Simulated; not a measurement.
# HfTaN2 (R-3m): further runs, part 3 of 3

## Step 4: Band structure, r2SCAN+U

The input, input.yaml:

```yaml
crystal:
  lattice:
    - [1.5863159867, 0.915859962, 5.1343890851]
    - [-1.5863159867, 0.915859962, 5.1343890851]
    - [0.0, -1.8317199239, 5.1343890851]
  atoms:
    - { symbol: Ta, position: [0.5, 0.5, 0.5] }
    - { symbol: Hf, position: [0.0, 0.0, 0.0] }
    - { symbol: "N", position: [0.749702, 0.749702, 0.749702] }
    - { symbol: "N", position: [0.250298, 0.250298, 0.250298] }
hamiltonian:
  xc: r2scan
  pseudopotentials: { kind: paw }
  hubbard:
    sites:
      - { species: Hf, l: d, u_eff: 8.0 }
      - { species: Ta, l: d, u_eff: 8.0 }
kpoints:
  mp_grid: { grid: [10, 10, 10] }
  band_path:
    path:
      - [[0.0, 0.0, 0.0], [0.5, 0.0, 0.0], [0.5, 0.1878790436, -0.1878790436]]
      - [[0.8121209564, 0.5, 0.1878790436], [0.5, 0.5, 0.5], [0.0, 0.0, 0.0], [0.3439395218, 0.0, -0.3439395218]]
      - [[0.6560604782, 0.3439395218, 0.0], [0.5, 0.5, 0.0], [0.6560604782, 0.6560604782, 0.1878790436], [0.5, 0.5, 0.5]]
      - [[0.5, 0.0, 0.0], [0.8121209564, 0.3439395218, 0.3439395218]]
    npoints: 14
scf:
  occupations: { method: fermi_dirac, width: 0.05 }
  n_extra_bands: 10
output:
  forces: true
  stress: true
  eigenvalues: true
  fatbands: false
```

Potentials or basis: built-in PAW.

Run with:

```sh
$ dft run input.yaml --threads 2 --pin off --max-ram 5632MiB --backend cpu --events-out ev --progress --plain --runs-dir out
```

What it wrote:

```text
Warning: RAYON_NUM_THREADS=2 ignored (pool sized by the plan → 2); use --threads N
basis.fft_grid_basis auto: the FFT boxes are laid along the combinations [[1, 0, -1], [0, 1, -1], [0, 0, 1]] of the cell's own vectors, 3.173, 3.173 and 5.451 Å long. The dense box has 24×24×40 points. Along the cell's own vectors, as sized, it would have 40×40×40, 2.78 times as many. Of the 12 symmetry operations that the crystal satisfies within crystal.symmetry.tolerance (time reversal apart; of a slab, those that keep its plane) the dense box along the cell's own vectors carries 12, and the one as laid loses 8 of those. basis.fft_grid_basis: typed keeps the cell's own vectors: state it where this run's energies or levels are differenced outside the engine with another run's, or held beside a run that keeps those vectors.
Ta: projections on atomic orbitals take those of the free atom [Kr 4d10 4f14] 5s2 5p6 5d3 6s2, of charge +0.00 (hamiltonian.pseudopotentials.projection_atoms); the dataset's partial waves leave at most 6.0e-5 of an orbital's norm unspanned inside its sphere
Hf: projections on atomic orbitals take those of the free atom [Kr 4d10] 4f14 5s2 5p6 5d2 6s2, of charge +0.00 (hamiltonian.pseudopotentials.projection_atoms); the dataset's partial waves leave at most 4.9e-5 of an orbital's norm unspanned inside its sphere
N: projections on atomic orbitals take those of the free atom [He] 2s2 2p3, of charge +0.00 (hamiltonian.pseudopotentials.projection_atoms); the dataset's partial waves leave at most 9.3e-9 of an orbital's norm unspanned inside its sphere
scf.n_extra_bands = 10 over 25 filled bands (N_el = 49.0): the run solves 35 bands
Engine: dft, aarch64-unknown-linux-gnu
Pseudopotentials: kind: paw
Pseudopotential: Ta, paw, valence charge 13, recommended cutoff 500 eV (meta_gga), Ta.paw
Pseudopotential: Hf, paw, valence charge 26, recommended cutoff 500 eV (meta_gga), Hf.paw
Pseudopotential: N, paw, valence charge 5, recommended cutoff 500 eV (meta_gga), N.paw
Functional definition: r2SCAN
  parameter k0 = 0.174
  parameter k1 = 0.065
  parameter a1 = 4.9479
  exchange = r2scan_x(k0 = k0, k1 = k1, a1 = a1)
  correlation = r2scan_c
Crystal: 4 atoms, lattice volume = 44.757 Å³
Basis set: ecut = 500 eV, 1111 PW (Γ), FFT grids on a1−a3, a2−a3, a3, exchange–correlation on 96×96×160 points (64 copies of the dense FFT grid, shifted against one another)
Bands: 35, of which v1, the nominal top of the filled ones, is band 25 counted from 1 (24 counted from 0)
Symmetry: 12 space group operations
Space group: R-3m (ITA 166), of the structure as read, at distance tolerance 3.6e-5 Å
k-points: 116 of 1000
Non-local potential: Ta, projectors of the file, l = 0: 3, l = 1: 2, l = 2: 2, l = 3: 1
Non-local potential: Hf, projectors of the file, l = 0: 3, l = 1: 2, l = 2: 2, l = 3: 3
Non-local potential: N, projectors of the file, l = 0: 2, l = 1: 2, l = 2: 1
PAW form: soft (Blöchl's): semilocal exchange-correlation on the pseudo side does not see the compensation charge
PAW frozen core: Ta, regenerated for the run's functional (the file was generated under x = pbe(κ = 0.804, μ = 0.2195149727645171), c = pbe(β = 0.06672455060314922))
PAW frozen core: Hf, regenerated for the run's functional (the file was generated under x = pbe(κ = 0.804, μ = 0.2195149727645171), c = pbe(β = 0.06672455060314922))
PAW frozen core: N, regenerated for the run's functional (the file was generated under x = pbe(κ = 0.804, μ = 0.2195149727645171), c = pbe(β = 0.06672455060314922))
PAW one-centre angular grid: Ta, 590 points (default); XC on 160 Gauss nodes
[... 38 lines left out ...]
Initial density: handed on by an earlier stage of this run
Initial wavefunctions: those handed on with the density
iter 1 solved again at ethr=7.33e-5 eV; its pass at ethr=3.10e-3 eV (dr2=3.59e-2 eV) is discarded
SCF iter   1: F=—  HF=-26436.041767 eV  |F-HF|=—  |Δ(HF+E_count)|=         —  Δρ=5.07e-3  dr2=3.50e-2  dr2_τ=1.93e-3  ethr=7.33e-5  ⟨swp⟩=1.9  Hψ=14541  notcnv=0
preconditioner: auto → Kerker (q_TF=auto, 2.770 Å⁻¹)  [metal: Δε(μ)=0.048 eV  Ē_g=16.158 eV  σ=0.050 eV  W_gap=0.24  n_scr=16 (ndim 8)  ℏωp=31.9 eV  f_vac=0.000  D(μ)=1.21/eV (n_scr^D=2)]
SCF iter   2: F=—  HF=-26436.039061 eV  |F-HF|=—  |Δ(HF+E_count)|=   2.71e-3  Δρ=3.16e-3  dr2=1.64e-2  dr2_τ=1.54e-4  ethr=7.13e-5  ⟨swp⟩=1.0  Hψ=4063  notcnv=0
SCF iter   3: F=—  HF=-26436.038304 eV  |F-HF|=—  |Δ(HF+E_count)|=   7.57e-4  Δρ=1.28e-3  dr2=1.19e-3  dr2_τ=1.21e-4  ethr=3.35e-5  ⟨swp⟩=2.0  Hψ=6247  notcnv=0
SCF iter   4: F=—  HF=-26436.038304 eV  |F-HF|=—  |Δ(HF+E_count)|=   4.83e-7  Δρ=9.50e-4  dr2=2.59e-4  dr2_τ=6.06e-5  ethr=2.44e-6  ⟨swp⟩=2.0  Hψ=6795  notcnv=0
SCF iter   5: F=—  HF=-26436.038769 eV  |F-HF|=—  |Δ(HF+E_count)|=   4.65e-4  Δρ=7.05e-4  dr2=1.62e-4  dr2_τ=1.40e-5  ethr=5.29e-7  ⟨swp⟩=2.0  Hψ=6608  notcnv=0
SCF iter   6: F=—  HF=-26436.038935 eV  |F-HF|=—  |Δ(HF+E_count)|=   1.66e-4  Δρ=3.00e-4  dr2=2.96e-5  dr2_τ=4.33e-6  ethr=3.30e-7  ⟨swp⟩=2.0  Hψ=6672  notcnv=0
SCF iter   7: F=—  HF=-26436.039076 eV  |F-HF|=—  |Δ(HF+E_count)|=   1.41e-4  Δρ=1.62e-4  dr2=2.67e-5  dr2_τ=1.37e-6  ethr=6.04e-8  ⟨swp⟩=2.0  Hψ=6935  notcnv=0
SCF iter   8: F=—  HF=-26436.039083 eV  |F-HF|=—  |Δ(HF+E_count)|=   6.71e-6  Δρ=5.02e-5  dr2=9.56e-7  dr2_τ=1.04e-7  ethr=5.45e-8  ⟨swp⟩=2.0  Hψ=6259  notcnv=0
SCF iter   9: F=—  HF=-26436.039083 eV  |F-HF|=—  |Δ(HF+E_count)|=   3.56e-7  Δρ=1.52e-5  dr2=1.75e-7  dr2_τ=9.28e-9  ethr=1.95e-9  ⟨swp⟩=2.0  Hψ=6791  notcnv=0
SCF iter  10: F=-26436.039083 eV  HF=-26436.039083 eV  |F-HF|=2.88e-9  |Δ(HF+E_count)|=   3.17e-8  Δρ=3.83e-6  dr2=7.19e-9  dr2_τ=7.06e-10  ethr=2.04e-10  ⟨swp⟩=4.7  Hψ=14836  notcnv=0
SCF 2 converged in 10 iterations: F = -26436.039083 eV  dr2 = 7.19e-9
the search or the solves at the SCF's close seem to have found levels that the self-consistency loop had missed (the run counts 1). By its estimate they hold under 1e-12 electrons; where the run keeps them, the occupations were computed again with them
The result is that of the SCF that stage 1 started: 0.18 eV lower in free energy than the state whose close was followed first; 17 iterations were spent on what was left
NSCF: frozen V_eff on 130 k-points
SCF converged after 10 iterations
Free energy (F): -26436.039083 eV
Harris-Foulkes:  -26436.039083 eV  (|F-HF|=2.88e-9)
Internal energy: -26436.028522 eV  (E = F + TS)
E sigma→0 (E₀):  -26436.033803 eV
Entropy (-TS):   -0.010562 eV (-2.640 meV/atom)
Fermi energy:    23.681952 eV
--- Per-component energies (eV) ---
  E_band       = 72.418642
  E_kinetic    = 1064.105843
  E_local      = -5983.852839  (includes V_loc(G=0)·N_el)
  E_nonlocal   = -1142.323393
  E_hartree    = 2761.644096
  E_xc         = -611.773112
  E_vxc        = -689.883796  (∫ρ·V_xc dr)
  E_hubbard    = 14.882251  (on-site DFT+U / exact-exchange correction)
  E_vhub       = 5.032142  (the Hubbard potential's part of the band-sum identity)
  E_paw        = -15633.614522  (= ΣΔE_a)
  E_vpaw       = 1261.151017  (= ΣTr[D̂ρ^β])
  E_aug_tail   = 0.000102  (compensation charges beyond the density's cutoff)
  E_vtau       = 34.901744  (kinetic-family band-sum trace: ∫τ·v_τ [+ j·A + Jᵃ·Aᵃ] dr)
  E_ewald      = -6904.603060
  E_core_change = -0.493888  (= ΣΔE_core)
  E_smearing   = -0.010562  (= −TS)
  E_closure    = -0.000000  (closes the sum)
  Σ components = -26436.039083   (vs F -26436.039083, Δ=0.00e0)
--- Forces (eV/Å), atoms counted from 1 ---
  atom   1  Ta     0.00000000    -0.00000000    -0.00000000
  atom   2  Hf    -0.00000000     0.00000000    -0.00000000
  atom   3  N      0.00000000    -0.00000000    -0.92705489
  atom   4  N     -0.00000000     0.00000000     0.92705489
  max |Σ_I F_I| component: 4.63e-18 eV/Å
--- Stress (GPa, compression-positive) ---
       18.912740       0.000000       0.000000
        0.000000      18.912740      -0.000000
        0.000000      -0.000000      12.764622
  P = ⅓ Tr σ = 16.8634 GPa (168.634 kbar)
--- Band table (eV; the first three rows and the last of 116) ---
  k-point 0: bands = ["-47.9928", "-43.3139", "-13.9074", "-13.9074", "-13.6964", "-11.3492", "-11.0488", "-11.0488", "3.9262", "6.6427", "8.3215", "8.3275", "8.3275", "8.3895", "8.3895", "8.3900", "8.5034", "12.6447", "16.5473", "16.5473", "19.5823", "19.5823", "19.5989", "20.5991", "23.2766", "23.2766", "24.7910", "25.7250", "25.7250", "26.0284", "27.1230", "27.4685", "27.4685", "32.5466", "32.5466"]
  k-point 1: bands = ["-47.9870", "-43.3126", "-13.9611", "-13.9182", "-13.6681", "-11.3385", "-11.1208", "-11.0631", "4.1350", "6.6238", "8.3243", "8.3302", "8.3315", "8.3830", "8.3853", "8.3887", "8.4904", "12.9435", "16.6027", "16.6406", "18.5546", "19.2149", "19.3206", "20.8638", "23.3297", "23.7164", "25.2764", "25.8640", "25.9941", "26.5277", "26.7761", "27.3737", "28.4999", "31.9294", "32.4427"]
  k-point 2: bands = ["-47.9724", "-43.3018", "-14.0968", "-13.9467", "-13.6060", "-11.3161", "-11.3059", "-11.1012", "4.6975", "6.5438", "8.3286", "8.3420", "8.3443", "8.3653", "8.3757", "8.3867", "8.4612", "13.7179", "16.6356", "16.8759", "16.9859", "18.5206", "18.7948", "21.0288", "23.6375", "24.7428", "25.3511", "25.9810", "26.3550", "26.7294", "27.3024", "29.0533", "29.3952", "31.6150", "32.1448"]
  k-point 115: bands = ["-48.0122", "-43.2910", "-13.9052", "-13.9052", "-13.6246", "-11.4596", "-11.0485", "-11.0485", "5.1871", "5.1878", "8.3015", "8.3252", "8.3252", "8.3598", "8.3886", "8.3886", "8.3900", "14.7704", "16.1368", "17.6615", "17.6615", "17.7653", "17.7653", "21.0894", "23.9547", "24.5272", "24.5272", "25.6671", "25.6671", "27.7683", "28.0564", "28.7536", "28.7536", "29.0996", "29.0996"]
Occupation matrices written to <dir>
```

Run time: 80 s. Hardware: 2 threads of Arm Neoverse V1, shared host; peak memory 0.81 GiB.

Results:

* Free energy: -26436.0391 eV
* Pressure: 16.9 GPa
* Largest force: 0.927 eV/Å
* Band gap on the k mesh: none (metal or under the smearing width)

Forces on the atoms (eV/Å):
```
Ta   0.000  0.000  0.000
Hf   0.000  0.000  0.000
N    0.000  0.000 -0.927
N    0.000  0.000  0.927
```

Stress tensor (GPa, compression positive):
```
18.91  0.00  0.00
 0.00 18.91  0.00
 0.00  0.00 12.76
```

Levels at the corners of the path, in eV from the Fermi level:
| point | band 21 | band 22 | band 23 | band 24 | band 25 | band 26 | band 27 | band 28 |
| --- | --- | --- | --- | --- | --- | --- | --- | --- |
| Γ | -4.10 | -4.10 | -4.08 | -3.08 | -0.41 | -0.41 | 1.11 | 2.04 |
| L | -6.94 | -6.13 | -5.98 | -2.77 | -0.38 | 1.79 | 3.55 | 4.03 |
| B1 | -6.67 | -6.41 | -6.30 | -2.07 | 0.00 | 1.55 | 3.18 | 3.80 |
| B | -6.67 | -6.41 | -6.30 | -2.07 | 0.00 | 1.55 | 3.18 | 3.80 |
| Z | -6.02 | -5.92 | -5.92 | -2.59 | 0.27 | 0.85 | 0.85 | 1.99 |
| Γ | -4.10 | -4.10 | -4.08 | -3.08 | -0.41 | -0.41 | 1.11 | 2.04 |
| X | -6.63 | -6.56 | -6.27 | -1.99 | 0.36 | 1.19 | 3.21 | 3.48 |
| Q | -6.63 | -6.56 | -6.27 | -1.99 | 0.36 | 1.19 | 3.21 | 3.48 |
| F | -6.99 | -4.98 | -4.94 | -4.86 | 0.90 | 3.25 | 3.27 | 3.42 |
| P1 | -6.90 | -5.37 | -5.07 | -4.39 | 0.66 | 2.79 | 3.24 | 4.13 |
| Z | -6.02 | -5.92 | -5.92 | -2.59 | 0.27 | 0.85 | 0.85 | 1.99 |
| L | -6.94 | -6.13 | -5.98 | -2.77 | -0.38 | 1.79 | 3.55 | 4.03 |
| P | -6.90 | -5.37 | -5.07 | -4.39 | 0.66 | 2.79 | 3.24 | 4.13 |

Eigenvalues of the final occupation matrices:
```
  site  spin  trace               eigenvalues
site 1     1   1.88  0.24 0.24 0.30 0.30 0.80
site 2     1   1.22  0.20 0.20 0.27 0.27 0.29
```

Caveat: the magnetic or orbital state may not be the lowest; spin-orbit coupling is left out, which moves the levels of the heavy elements; U without spin polarisation on a metal has little footing; the PAW data sets come from PBE, with cores solved anew for the run's functional, which leaves a small shift of forces and pressure.
